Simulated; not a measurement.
# ClFH₂NSTa: reading failed and doubtful runs

3 inputs were typed for ClFH₂NSTa. Each is run as it stands; the log then has to tell whether the result can be used.

Computed with an electronic-structure code, Gaussian basis. Level: the settings change from run to run.

## Step 1: The geometry

An earlier PBE0-D4 in a triple-zeta def2 set relaxation fixed the geometry. Ta takes a core potential in def2 sets; no spin-orbit term is included.

7 atoms, charge 0, spin multiplicity 1.

Atoms are counted from 1 here; the program's logs count them from 0.

Bond lengths: N1–Ta2 1.945 Å, N1–H6 1.009 Å, N1–H7 1.012 Å, Ta2–F3 1.870 Å, Ta2–S4 2.151 Å, Ta2–Cl5 2.296 Å. Angles: Ta2–N1–H6 126.3°, Ta2–N1–H7 122.8°, H6–N1–H7 110.9°, N1–Ta2–F3 109.5°, N1–Ta2–S4 105.0°, N1–Ta2–Cl5 109.7°, F3–Ta2–S4 111.3°, F3–Ta2–Cl5 109.9°, S4–Ta2–Cl5 111.3°.

Geometry (Å):

```
N    -1.1804    0.2517    0.1590
Ta    0.6810   -0.2318   -0.1339
F     0.7697   -1.7224   -1.2592
S     1.4552   -0.6823    1.8218
Cl    1.7996    1.5332   -1.0855
H    -1.6518    0.2998    1.0496
H    -1.8121    0.4837   -0.5973
```

## Step 2: Input 1

The input, in.yaml:

```yaml
crystal:
  periodic: [false, false, false]
  atoms:
    - {symbol: N, position_ang: [-1.322092, 0.281949, 0.178083]}
    - {symbol: Ta, position_ang: [0.762758, -0.259569, -0.149977]}
    - {symbol: F, position_ang: [0.862033, -1.929112, -1.410346]}
    - {symbol: S, position_ang: [1.629815, -0.764151, 2.040395]}
    - {symbol: Cl, position_ang: [2.015579, 1.717152, -1.215800]}
    - {symbol: H, position_ang: [-1.849990, 0.335831, 1.175556]}
    - {symbol: H, position_ang: [-2.029560, 0.541742, -0.668983]}
basis:
  gaussian: {orbitals: def2-mTZVPP}
hamiltonian: {xc: {name: HF}}
correlation: {method: mp2, frozen_orbitals: {N: 9}}
output: {forces: true}
```

On the command line:

```console
$ dft run in.yaml --threads 4 --pin off --events-out ev --progress --plain --max-ram 10444MiB
```

Output:

```text
Functional definition: HF
  name "HF"
  cite "Fock, Z. Phys. 61, 126 (1930) doi:10.1007/BF01340294"
  parent pbe
  exchange = exact_x
  correlation = 0
Error: "frozen_orbitals" has no count for Ta
```

Wall time 0.05 s (4 threads of AMD EPYC 9R45, shared host).

What is wrong: The program refused the input. Frozen orbitals are typed for one element alone, and the program wants a count for each. Its coordinates are also moved off the relaxed structure. Fix: leave frozen_orbitals out, or give every element a count that its core really has.

## Step 3: Input 2

The input, in.yaml:

```yaml
crystal:
  periodic: [false, false, false]
  atoms:
    - {symbol: N, position_ang: [-1.162856, 0.273104, 0.165794]}
    - {symbol: Ta, position_ang: [0.690518, -0.183135, -0.116537]}
    - {symbol: F, position_ang: [0.729118, -1.689332, -1.292934]}
    - {symbol: S, position_ang: [1.456287, -0.683072, 1.866263]}
    - {symbol: Cl, position_ang: [1.827402, 1.551805, -1.056396]}
    - {symbol: H, position_ang: [-1.670623, 0.287958, 1.091217]}
    - {symbol: H, position_ang: [-1.825957, 0.497383, -0.585504]}
basis:
  gaussian: {orbitals: def2-mTZVPP}
magnetization: {spin_polarized: true, initial_magnetization: 1}
hamiltonian: {xc: {name: HF}, pseudopotentials: {relativity: scalar}}
correlation: {method: rpa}
accuracy: high
```

The command is unchanged.

Output:

```text
Error: a molecule whose nuclei and cores have a total charge of 64 cannot have a net charge of 0 together with 1 unpaired electrons
```

Wall time 0.05 s (4 threads of AMD EPYC 9R45, shared host).

Diagnosis: Refused before any calculation. The number of unpaired electrons doesn't fit the electron count. Its coordinates are also moved off the relaxed structure. Fix: make charge and initial_magnetization agree: an even electron count takes an even number of unpaired electrons.

## Step 4: Input 3

The input, in.yaml:

```yaml
crystal:
  periodic: [false, false, false]
  atoms:
    - {symbol: N, position_ang: [-2.230707, 0.475720, 0.300471]}
    - {symbol: Ta, position_ang: [1.286969, -0.437960, -0.253050]}
    - {symbol: F, position_ang: [1.454471, -3.254907, -2.379615]}
    - {symbol: S, position_ang: [2.749915, -1.289319, 3.442670]}
    - {symbol: Cl, position_ang: [3.400797, 2.897275, -2.051366]}
    - {symbol: H, position_ang: [-3.121407, 0.566633, 1.983465]}
    - {symbol: H, position_ang: [-3.424388, 0.914057, -1.128745]}
basis:
  gaussian: {orbitals: ANO-RCC-VTZP}
hamiltonian: {xc: {name: r2SCANh}}
```

Same command.

Output:

```text
Functional definition: r2SCANh
  name "r2SCANh"
  cite "Bursch, Neugebauer, Ehlert & Grimme, J. Chem. Phys. 156, 134105 (2022) doi:10.1063/5.0086040"
  cite "Furness, Kaplan, Ning, Perdew & Sun, J. Phys. Chem. Lett. 11, 8208 (2020) doi:10.1021/acs.jpclett.0c02405"
  cite "Furness, Kaplan, Ning, Perdew & Sun, J. Phys. Chem. Lett. 11, 9248 (2020) doi:10.1021/acs.jpclett.0c03077"
  parent r2scan
  parameter a = 0.1
  parameter k0 = 0.174
  parameter k1 = 0.065
  parameter a1 = 4.9479
  exchange = (1 - a)*r2scan_x(k0 = k0, k1 = k1, a1 = a1) + a*exact_x
  correlation = r2scan_c
2345 factors; their error is unknown
mean field evaluation 1: about -452255.4928 eV, gradient 1.3e2 eV
mean field evaluation 2: about -450678.9065 eV, gradient 7.5e2 eV
mean field evaluation 4: about -451655.6342 eV, gradient 4.5e2 eV
mean field evaluation 8: about -452329.7016 eV, gradient 6.3e0 eV
mean field evaluation 16: about -452330.4869 eV, gradient 8.8e-2 eV
mean field evaluation 32: about -452330.4903 eV, gradient 2.9e-4 eV
mean field evaluation 64: about -452330.4644 eV, gradient 9.9e-1 eV
mean field evaluation 96: about -452330.3430 eV, gradient 2.2e0 eV
mean field evaluation 128: about -452329.7541 eV, gradient 8.9e0 eV
mean field evaluation 160: about -452330.2519 eV, gradient 5.7e0 eV
Error: SIGTERM received: run cancelled behind 183 evaluations of the mean field
```

Run time: 91 s. Hardware: 4 threads of AMD EPYC 9R45, shared host.

What is wrong: The run hit its time limit. The coordinates are in bohr but typed as ångström. The shortest distance is 1.91 Å (N1–H6), against 1.01 Å in the relaxed molecule. Cure: take the coordinates from the file in ångström.

## Step 5: How the tries ended

```csv
input,level,ended,cause,time
1,MP2/def2-mTZVPP,refused,"frozen orbitals are typed for one element alone, and the program wants a count for each",0.05 s
2,RPA/def2-mTZVPP,refused,the number of unpaired electrons doesn't fit the electron count,0.05 s
3,r2SCANh/ANO-RCC-VTZP,timeout,the coordinates are in bohr but typed as ångström,91 s
```

**Reading.** 2 refused, 1 timeout. A refusal costs next to no computing time.
